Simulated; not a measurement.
**GaCO (doublet): wB97M-V, B2PLYP, RPA-PBE over vertical spin and charge gaps and displaced geometries, cc-pVDZ**

Aim: run GaCO (doublet) with these functionals over vertical spin and charge gaps and displaced geometries, and hold them against the top wave-function level at the same points.

Method: cc-pVDZ, all electrons in the functionals, frozen cores in the correlation of double hybrids and RPA; program: unnamed code, Gaussian basis.

To be run: wB97M-V, B2PLYP, RPA-PBE, at charge 0, doublet; charge 0, quartet; charge 1, singlet; charge 1, triplet; displaced geometry v1; displaced geometry v2.

35 further runs of the same task are left out: 8 for a known fault of the program, 15 that didn't finish, 12 set aside as unsound or not needed. Runs told in other sessions of the task aren't counted.

**1. The geometry**

The geometry is a PBE0/def2-TZVP stationary point (not a proven minimum). No spin-orbit coupling is included. The filled d shell of Ga may be among the frozen orbitals whatever the setting's name suggests.

3 atoms, charge 0, spin multiplicity 2.

Atoms are counted from 1 here; the program's logs count them from 0.

Bond lengths: C1–Ga2 1.956 Å, Ga2–O3 1.649 Å. Angles: C1–Ga2–O3 180.0°.

No dispersion term is added; wB97M-V holds VV10 nonlocal correlation.

The geometry shown and the zero of energy belong to the point charge 0, doublet. The yardstick, UCCSD(T), and other wave-function levels (R restricted, U unrestricted, valence and pair active spaces) come from earlier runs.

**2. wB97M-V, charge 0, doublet**

The input, in.yaml:

```yaml
crystal:
  periodic: [false, false, false]
  atoms:
    - {symbol: C, position_ang: [0.000000, 0.000000, 1.853700]}
    - {symbol: Ga, position_ang: [0.000000, 0.000000, -0.102300]}
    - {symbol: O, position_ang: [0.000000, 0.000000, -1.751400]}
basis:
  gaussian: {orbitals: cc-pVDZ}
magnetization: {spin_polarized: true, initial_magnetization: 1}
hamiltonian: {xc: {name: wB97M-V}}
output: {forces: true, orbitals: {seedname: orbitals}}
```

Launch:

```bash
dft run in.yaml --threads 1 --pin off --events-out ev --progress --plain --max-ram 2393MiB
```

The log of the run, shortened:

```text
Functional definition: wB97M-V
  name "wB97M-V"
  cite "Mardirossian & Head-Gordon, J. Chem. Phys. 144, 214110 (2016) doi:10.1063/1.4952647"
  cite "Becke, J. Chem. Phys. 107, 8554 (1997) doi:10.1063/1.475007"
  cite "Vydrov & Van Voorhis, J. Chem. Phys. 133, 244103 (2010) doi:10.1063/1.3521275"
  # Of w^i u^j: cxij and so on, Table III.
[...]
  gx(w, u) = 1 - cx + cx01*u + cx10*w
  gss(w, u) = css00 + css04*u^4 + css10*w + css20*w^2 + css43*w^4*u^3
  gos(w, u) = cos00 + cos10*w + (cos20 + cos21*u)*w^2 + (cos60 + cos61*u)*w^6
[...]
      + integral(e_c_pw_mod_opposite_spin*gos(b97_w_opposite, b97_u_opposite)) + vv10(b, c)
587 factors; integrals over basis functions are off by at most 4.9e-4 eV
145 factors; integrals over basis functions are off by at most 2.0e-5 eV
[...]
mean field -55450.61176282 eV, -2037.7723965092 hartree, gradient 3.1e-6 eV, S^2 0.756482; 3 other end points of the search recorded, 0 dependent functions left out
[...]
reference -55450.61180184 eV, -2037.7723979430 hartree; 23, 22 occupied and 32, 33 virtual orbitals, 587 factors
Total energy: -55450.61180184 eV, -2037.7723979430 hartree
Atom 0 at     0.000000     0.000000     1.853700 Å, force    -0.000000     0.000000     0.703371 eV/Å
Atom 1 at     0.000000     0.000000    -0.102300 Å, force     0.000000     0.000000    -0.554270 eV/Å
Atom 2 at     0.000000     0.000000    -1.751400 Å, force     0.000000    -0.000000    -0.149101 eV/Å
Dipole moment:    -0.000000    -0.000000     0.691110 e Å
```

Wall time 28 s (1 thread of Arm Neoverse V1, shared host).

From the report: ⟨S²⟩ of the determinant 0.756 (pure doublet: 0.75).

**3. wB97M-V, charge 0, quartet**

Changes to in.yaml since step 2:

```diff
@@ -8,3 +8,3 @@
   gaussian: {orbitals: cc-pVDZ}
-magnetization: {spin_polarized: true, initial_magnetization: 1}
+magnetization: {spin_polarized: true, initial_magnetization: 3}
 hamiltonian: {xc: {name: wB97M-V}}
```

Launched as before.

The log of the run, shortened:

```text
Functional definition: wB97M-V
  name "wB97M-V"
  cite "Mardirossian & Head-Gordon, J. Chem. Phys. 144, 214110 (2016) doi:10.1063/1.4952647"
  cite "Becke, J. Chem. Phys. 107, 8554 (1997) doi:10.1063/1.475007"
  cite "Vydrov & Van Voorhis, J. Chem. Phys. 133, 244103 (2010) doi:10.1063/1.3521275"
  # Of w^i u^j: cxij and so on, Table III.
[...]
  gx(w, u) = 1 - cx + cx01*u + cx10*w
  gss(w, u) = css00 + css04*u^4 + css10*w + css20*w^2 + css43*w^4*u^3
  gos(w, u) = cos00 + cos10*w + (cos20 + cos21*u)*w^2 + (cos60 + cos61*u)*w^6
[...]
      + integral(e_c_pw_mod_opposite_spin*gos(b97_w_opposite, b97_u_opposite)) + vv10(b, c)
587 factors; integrals over basis functions are off by at most 4.9e-4 eV
145 factors; integrals over basis functions are off by at most 2.0e-5 eV
[...]
mean field -55450.76545919 eV, -2037.7780447465 hartree, gradient 3.2e-5 eV, S^2 3.768364; 0 other end points of the search recorded, 0 dependent functions left out
[...]
reference -55450.76549780 eV, -2037.7780461654 hartree; 24, 21 occupied and 31, 34 virtual orbitals, 587 factors
Total energy: -55450.76549780 eV, -2037.7780461654 hartree
Atom 0 at     0.000000     0.000000     1.853700 Å, force    -0.000000     0.000000    -0.733687 eV/Å
Atom 1 at     0.000000     0.000000    -0.102300 Å, force     0.000000     0.000000     1.335353 eV/Å
Atom 2 at     0.000000     0.000000    -1.751400 Å, force    -0.000000     0.000000    -0.601666 eV/Å
Dipole moment:    -0.000000    -0.000000     0.640204 e Å
```

Run time: 14 s. Hardware: 1 thread of Arm Neoverse V1, shared host.

From the report: ⟨S²⟩ of the determinant 3.768 (pure quartet: 3.75).

From charge 0, doublet: -14.8 kJ/mol.

**4. wB97M-V, charge 1, singlet**

Changes to in.yaml since step 3:

```diff
@@ -8,4 +8,5 @@
   gaussian: {orbitals: cc-pVDZ}
-magnetization: {spin_polarized: true, initial_magnetization: 3}
+total_charge: 1
+magnetization: {spin_polarized: true, initial_magnetization: 0}
 hamiltonian: {xc: {name: wB97M-V}}
-output: {forces: true, orbitals: {seedname: orbitals}}
+output: {orbitals: {seedname: orbitals}}
```

The command is unchanged.

The log of the run, shortened:

```text
Functional definition: wB97M-V
  name "wB97M-V"
  cite "Mardirossian & Head-Gordon, J. Chem. Phys. 144, 214110 (2016) doi:10.1063/1.4952647"
  cite "Becke, J. Chem. Phys. 107, 8554 (1997) doi:10.1063/1.475007"
  cite "Vydrov & Van Voorhis, J. Chem. Phys. 133, 244103 (2010) doi:10.1063/1.3521275"
  # Of w^i u^j: cxij and so on, Table III.
[...]
  gx(w, u) = 1 - cx + cx01*u + cx10*w
  gss(w, u) = css00 + css04*u^4 + css10*w + css20*w^2 + css43*w^4*u^3
  gos(w, u) = cos00 + cos10*w + (cos20 + cos21*u)*w^2 + (cos60 + cos61*u)*w^6
[...]
      + integral(e_c_pw_mod_opposite_spin*gos(b97_w_opposite, b97_u_opposite)) + vv10(b, c)
587 factors; integrals over basis functions are off by at most 4.9e-4 eV
145 factors; integrals over basis functions are off by at most 2.0e-5 eV
[...]
mean field -55440.88095248 eV, -2037.4147958249 hartree, gradient 5.7e-6 eV, S^2 0.975399; 10 other end points of the search recorded, 0 dependent functions left out
reference -55440.88099187 eV, -2037.4147972725 hartree; 22, 22 occupied and 33, 33 virtual orbitals, 587 factors
Total energy: -55440.88099187 eV, -2037.4147972725 hartree
```

Wall time 40 s (1 thread of Arm Neoverse V1, shared host).

From the report: ⟨S²⟩ of the determinant 0.975 (pure singlet: 0.00). The determinant of wB97M-V (⟨S²⟩ 0.98) is far from a pure spin state, so its energy mixes those of several spin states; that is harmless only where they are near-degenerate.

From charge 0, doublet: +938.9 kJ/mol.

**5. wB97M-V, charge 1, triplet**

Changes to in.yaml since step 4:

```diff
@@ -9,3 +9,3 @@
 total_charge: 1
-magnetization: {spin_polarized: true, initial_magnetization: 0}
+magnetization: {spin_polarized: true, initial_magnetization: 2}
 hamiltonian: {xc: {name: wB97M-V}}
```

Same command.

The log of the run, shortened:

```text
Functional definition: wB97M-V
  name "wB97M-V"
  cite "Mardirossian & Head-Gordon, J. Chem. Phys. 144, 214110 (2016) doi:10.1063/1.4952647"
  cite "Becke, J. Chem. Phys. 107, 8554 (1997) doi:10.1063/1.475007"
  cite "Vydrov & Van Voorhis, J. Chem. Phys. 133, 244103 (2010) doi:10.1063/1.3521275"
  # Of w^i u^j: cxij and so on, Table III.
[...]
  gx(w, u) = 1 - cx + cx01*u + cx10*w
  gss(w, u) = css00 + css04*u^4 + css10*w + css20*w^2 + css43*w^4*u^3
  gos(w, u) = cos00 + cos10*w + (cos20 + cos21*u)*w^2 + (cos60 + cos61*u)*w^6
[...]
      + integral(e_c_pw_mod_opposite_spin*gos(b97_w_opposite, b97_u_opposite)) + vv10(b, c)
587 factors; integrals over basis functions are off by at most 4.9e-4 eV
145 factors; integrals over basis functions are off by at most 2.0e-5 eV
[...]
mean field -55440.78267767 eV, -2037.4111842921 hartree, gradient 4.2e-6 eV, S^2 2.005623; 9 other end points of the search recorded, 0 dependent functions left out
reference -55440.78271725 eV, -2037.4111857468 hartree; 23, 21 occupied and 32, 34 virtual orbitals, 587 factors
Total energy: -55440.78271725 eV, -2037.4111857468 hartree
```

It took 54 s on 1 thread of Arm Neoverse V1, shared host; peak memory 0.26 GiB.

From the report: ⟨S²⟩ of the determinant 2.006 (pure triplet: 2.00).

From charge 0, doublet: +948.4 kJ/mol.

**6. wB97M-V, displaced geometry v1**

The input, in.yaml:

```yaml
crystal:
  periodic: [false, false, false]
  atoms:
    - {symbol: C, position_ang: [-0.015433, -0.009008, 1.875340]}
    - {symbol: Ga, position_ang: [-0.016266, -0.025151, -0.091813]}
    - {symbol: O, position_ang: [0.031698, 0.034159, -1.783527]}
basis:
  gaussian: {orbitals: cc-pVDZ}
magnetization: {spin_polarized: true, initial_magnetization: 1}
hamiltonian: {xc: {name: wB97M-V}}
output: {orbitals: {seedname: orbitals}}
```

Launched as before.

The log of the run, shortened:

```text
Functional definition: wB97M-V
  name "wB97M-V"
  cite "Mardirossian & Head-Gordon, J. Chem. Phys. 144, 214110 (2016) doi:10.1063/1.4952647"
  cite "Becke, J. Chem. Phys. 107, 8554 (1997) doi:10.1063/1.475007"
  cite "Vydrov & Van Voorhis, J. Chem. Phys. 133, 244103 (2010) doi:10.1063/1.3521275"
  # Of w^i u^j: cxij and so on, Table III.
[...]
  gx(w, u) = 1 - cx + cx01*u + cx10*w
  gss(w, u) = css00 + css04*u^4 + css10*w + css20*w^2 + css43*w^4*u^3
  gos(w, u) = cos00 + cos10*w + (cos20 + cos21*u)*w^2 + (cos60 + cos61*u)*w^6
[...]
      + integral(e_c_pw_mod_opposite_spin*gos(b97_w_opposite, b97_u_opposite)) + vv10(b, c)
587 factors; integrals over basis functions are off by at most 4.9e-4 eV
145 factors; integrals over basis functions are off by at most 2.1e-5 eV
[...]
mean field -55450.58325467 eV, -2037.7713488540 hartree, gradient 5.7e-6 eV, S^2 0.760213; 5 other end points of the search recorded, 0 dependent functions left out
reference -55450.58329344 eV, -2037.7713502786 hartree; 23, 22 occupied and 32, 33 virtual orbitals, 587 factors
Total energy: -55450.58329344 eV, -2037.7713502786 hartree
```

Wall time 89 s (1 thread of Arm Neoverse V1, shared host); peak memory 0.27 GiB.

From the report: ⟨S²⟩ of the determinant 0.760 (pure doublet: 0.75).

From charge 0, doublet: +2.8 kJ/mol.

**7. wB97M-V, displaced geometry v2**

The input, in.yaml:

```yaml
crystal:
  periodic: [false, false, false]
  atoms:
    - {symbol: C, position_ang: [0.084376, 0.005225, 1.848698]}
    - {symbol: Ga, position_ang: [-0.080498, 0.013599, -0.095709]}
    - {symbol: O, position_ang: [-0.003878, -0.018825, -1.752989]}
basis:
  gaussian: {orbitals: cc-pVDZ}
magnetization: {spin_polarized: true, initial_magnetization: 1}
hamiltonian: {xc: {name: wB97M-V}}
output: {orbitals: {seedname: orbitals}}
```

Same command.

The log of the run, shortened:

```text
Functional definition: wB97M-V
  name "wB97M-V"
  cite "Mardirossian & Head-Gordon, J. Chem. Phys. 144, 214110 (2016) doi:10.1063/1.4952647"
  cite "Becke, J. Chem. Phys. 107, 8554 (1997) doi:10.1063/1.475007"
  cite "Vydrov & Van Voorhis, J. Chem. Phys. 133, 244103 (2010) doi:10.1063/1.3521275"
  # Of w^i u^j: cxij and so on, Table III.
[...]
  gx(w, u) = 1 - cx + cx01*u + cx10*w
  gss(w, u) = css00 + css04*u^4 + css10*w + css20*w^2 + css43*w^4*u^3
  gos(w, u) = cos00 + cos10*w + (cos20 + cos21*u)*w^2 + (cos60 + cos61*u)*w^6
[...]
      + integral(e_c_pw_mod_opposite_spin*gos(b97_w_opposite, b97_u_opposite)) + vv10(b, c)
587 factors; integrals over basis functions are off by at most 4.9e-4 eV
145 factors; integrals over basis functions are off by at most 2.0e-5 eV
[...]
mean field -55450.59657900 eV, -2037.7718385139 hartree, gradient 4.2e-6 eV, S^2 0.771205; 5 other end points of the search recorded, 0 dependent functions left out
reference -55450.59661781 eV, -2037.7718399400 hartree; 23, 22 occupied and 32, 33 virtual orbitals, 587 factors
Total energy: -55450.59661781 eV, -2037.7718399400 hartree
```

Wall time 47 s (1 thread of Arm Neoverse V1, shared host); peak memory 0.25 GiB.

From the report: ⟨S²⟩ of the determinant 0.771 (pure doublet: 0.75).

From charge 0, doublet: +1.5 kJ/mol.

**8. B2PLYP, charge 0, doublet**

The input, in.yaml:

```yaml
crystal:
  periodic: [false, false, false]
  atoms:
    - {symbol: C, position_ang: [0.000000, 0.000000, 1.853700]}
    - {symbol: Ga, position_ang: [0.000000, 0.000000, -0.102300]}
    - {symbol: O, position_ang: [0.000000, 0.000000, -1.751400]}
basis:
  gaussian: {orbitals: cc-pVDZ}
magnetization: {spin_polarized: true, initial_magnetization: 1}
hamiltonian: {xc: {name: B2PLYP}}
correlation: {electrons: outside_noble_gas}
```

Launched as before.

The log of the run, shortened:

```text
Functional definition: B2PLYP
  name "B2PLYP"
  cite "Grimme, J. Chem. Phys. 124, 034108 (2006) doi:10.1063/1.2148954"
  cite "Becke, Phys. Rev. A 38, 3098 (1988) doi:10.1103/PhysRevA.38.3098"
  cite "Lee, Yang & Parr, Phys. Rev. B 37, 785 (1988) doi:10.1103/PhysRevB.37.785"
[...]
587 factors; integrals over basis functions are off by at most 4.9e-4 eV
[...]
mean field -55437.31910323 eV, -2037.2839002791 hartree, gradient 8.8e-6 eV, S^2 1.325776; 9 other end points of the search recorded, 0 dependent functions left out
16 core orbitals not correlated: weight in the atoms' cores, before any rotation towards them, 0.659 or more for the frozen orbitals, at most 0.325 for the correlated occupied ones
reference -55437.31922329 eV, -2037.2839046912 hartree; 7, 6 occupied and 32, 33 virtual orbitals, 587 factors
second order -12.00373774 eV of doubles, -0.00000000 eV of singles
Total energy: -55440.56023248 eV, -2037.4030095821 hartree
```

It took 19 s on 1 thread of Arm Neoverse V1, shared host.

From the report: ⟨S²⟩ of the determinant 1.326 (pure doublet: 0.75). The determinant of B2PLYP (⟨S²⟩ 1.33) is far from a pure spin state, so its energy mixes those of several spin states; that is harmless only where they are near-degenerate.

**9. B2PLYP, charge 0, quartet**

Changes to in.yaml since step 8:

```diff
@@ -8,3 +8,3 @@
   gaussian: {orbitals: cc-pVDZ}
-magnetization: {spin_polarized: true, initial_magnetization: 1}
+magnetization: {spin_polarized: true, initial_magnetization: 3}
 hamiltonian: {xc: {name: B2PLYP}}
```

Same command.

The log of the run, shortened:

```text
Functional definition: B2PLYP
  name "B2PLYP"
  cite "Grimme, J. Chem. Phys. 124, 034108 (2006) doi:10.1063/1.2148954"
  cite "Becke, Phys. Rev. A 38, 3098 (1988) doi:10.1103/PhysRevA.38.3098"
  cite "Lee, Yang & Parr, Phys. Rev. B 37, 785 (1988) doi:10.1103/PhysRevB.37.785"
[...]
587 factors; integrals over basis functions are off by at most 4.9e-4 eV
[...]
mean field -55437.57424121 eV, -2037.2932764269 hartree, gradient 3.0e-6 eV, S^2 3.783383; 5 other end points of the search recorded, 0 dependent functions left out
16 core orbitals not correlated: weight in the atoms' cores, before any rotation towards them, 0.611 or more for the frozen orbitals, at most 0.372 for the correlated occupied ones
reference -55437.57436437 eV, -2037.2932809531 hartree; 8, 5 occupied and 31, 34 virtual orbitals, 587 factors
second order -11.51942722 eV of doubles, -0.00000000 eV of singles
Total energy: -55440.68460972 eV, -2037.4075803616 hartree
```

Wall time 16 s (1 thread of Arm Neoverse V1, shared host).

From the report: ⟨S²⟩ of the determinant 3.783 (pure quartet: 3.75).

From charge 0, doublet: -12.0 kJ/mol.

**10. B2PLYP, charge 1, singlet**

Changes to in.yaml since step 9:

```diff
@@ -8,3 +8,4 @@
   gaussian: {orbitals: cc-pVDZ}
-magnetization: {spin_polarized: true, initial_magnetization: 3}
+total_charge: 1
+magnetization: {spin_polarized: true, initial_magnetization: 0}
 hamiltonian: {xc: {name: B2PLYP}}
```

Same command.

The log of the run, shortened:

```text
Functional definition: B2PLYP
  name "B2PLYP"
  cite "Grimme, J. Chem. Phys. 124, 034108 (2006) doi:10.1063/1.2148954"
  cite "Becke, Phys. Rev. A 38, 3098 (1988) doi:10.1103/PhysRevA.38.3098"
  cite "Lee, Yang & Parr, Phys. Rev. B 37, 785 (1988) doi:10.1103/PhysRevB.37.785"
[...]
587 factors; integrals over basis functions are off by at most 4.9e-4 eV
[...]
mean field -55428.27064821 eV, -2036.9513756904 hartree, gradient 1.9e-6 eV, S^2 1.422648; 16 other end points of the search recorded, 0 dependent functions left out
16 core orbitals not correlated, not the lowest: weight in the atoms' cores, before any rotation towards them, 0.675 or more for the frozen orbitals, at most 0.313 for the correlated occupied ones
reference -55428.27077247 eV, -2036.9513802570 hartree; 6, 6 occupied and 33, 33 virtual orbitals, 587 factors
second order -8.33373614 eV of doubles, -0.00000000 eV of singles
Total energy: -55430.52088123 eV, -2037.0340702287 hartree
```

Wall time 21 s (1 thread of Arm Neoverse V1, shared host).

From the report: ⟨S²⟩ of the determinant 1.423 (pure singlet: 0.00). The determinant of B2PLYP (⟨S²⟩ 1.42) is far from a pure spin state, so its energy mixes those of several spin states; that is harmless only where they are near-degenerate.

From charge 0, doublet: +968.7 kJ/mol.

**11. B2PLYP, charge 1, triplet**

Changes to in.yaml since step 10:

```diff
@@ -9,3 +9,3 @@
 total_charge: 1
-magnetization: {spin_polarized: true, initial_magnetization: 0}
+magnetization: {spin_polarized: true, initial_magnetization: 2}
 hamiltonian: {xc: {name: B2PLYP}}
```

Launched as before.

The log of the run, shortened:

```text
Functional definition: B2PLYP
  name "B2PLYP"
  cite "Grimme, J. Chem. Phys. 124, 034108 (2006) doi:10.1063/1.2148954"
  cite "Becke, Phys. Rev. A 38, 3098 (1988) doi:10.1103/PhysRevA.38.3098"
  cite "Lee, Yang & Parr, Phys. Rev. B 37, 785 (1988) doi:10.1103/PhysRevB.37.785"
[...]
587 factors; integrals over basis functions are off by at most 4.9e-4 eV
[...]
mean field -55428.24603562 eV, -2036.9504711944 hartree, gradient 7.0e-6 eV, S^2 2.981062; 5 other end points of the search recorded, 0 dependent functions left out
16 core orbitals not correlated, not the lowest: weight in the atoms' cores, before any rotation towards them, 0.660 or more for the frozen orbitals, at most 0.332 for the correlated occupied ones
reference -55428.24616040 eV, -2036.9504757800 hartree; 7, 5 occupied and 32, 34 virtual orbitals, 587 factors
second order -8.09474397 eV of doubles, -0.00000000 eV of singles
Total energy: -55430.43174127 eV, -2037.0307943956 hartree
```

Wall time 13 s (1 thread of Arm Neoverse V1, shared host).

From the report: ⟨S²⟩ of the determinant 2.981 (pure triplet: 2.00). The determinant of B2PLYP (⟨S²⟩ 2.98) is far from a pure spin state, so its energy mixes those of several spin states; that is harmless only where they are near-degenerate.

From charge 0, doublet: +977.3 kJ/mol.

**12. B2PLYP, displaced geometry v1**

The input, in.yaml:

```yaml
crystal:
  periodic: [false, false, false]
  atoms:
    - {symbol: C, position_ang: [-0.015433, -0.009008, 1.875340]}
    - {symbol: Ga, position_ang: [-0.016266, -0.025151, -0.091813]}
    - {symbol: O, position_ang: [0.031698, 0.034159, -1.783527]}
basis:
  gaussian: {orbitals: cc-pVDZ}
magnetization: {spin_polarized: true, initial_magnetization: 1}
hamiltonian: {xc: {name: B2PLYP}}
correlation: {electrons: outside_noble_gas}
```

The command is unchanged.

The log of the run, shortened:

```text
Functional definition: B2PLYP
  name "B2PLYP"
  cite "Grimme, J. Chem. Phys. 124, 034108 (2006) doi:10.1063/1.2148954"
  cite "Becke, Phys. Rev. A 38, 3098 (1988) doi:10.1103/PhysRevA.38.3098"
  cite "Lee, Yang & Parr, Phys. Rev. B 37, 785 (1988) doi:10.1103/PhysRevB.37.785"
[...]
587 factors; integrals over basis functions are off by at most 4.9e-4 eV
[...]
mean field -55437.29196520 eV, -2037.2829029750 hartree, gradient 6.0e-10 eV, S^2 1.339545; 9 other end points of the search recorded, 0 dependent functions left out
16 core orbitals not correlated: weight in the atoms' cores, before any rotation towards them, 0.701 or more for the frozen orbitals, at most 0.289 for the correlated occupied ones
reference -55437.29208480 eV, -2037.2829073703 hartree; 7, 6 occupied and 32, 33 virtual orbitals, 587 factors
second order -12.19504390 eV of doubles, -0.00000000 eV of singles
Total energy: -55440.58474666 eV, -2037.4039104615 hartree
```

Run time: 88 s. Hardware: 1 thread of Arm Neoverse V1, shared host.

From the report: ⟨S²⟩ of the determinant 1.340 (pure doublet: 0.75). The determinant of B2PLYP (⟨S²⟩ 1.34) is far from a pure spin state, so its energy mixes those of several spin states; that is harmless only where they are near-degenerate.

From charge 0, doublet: -2.4 kJ/mol.

[end of part 1 of 2]
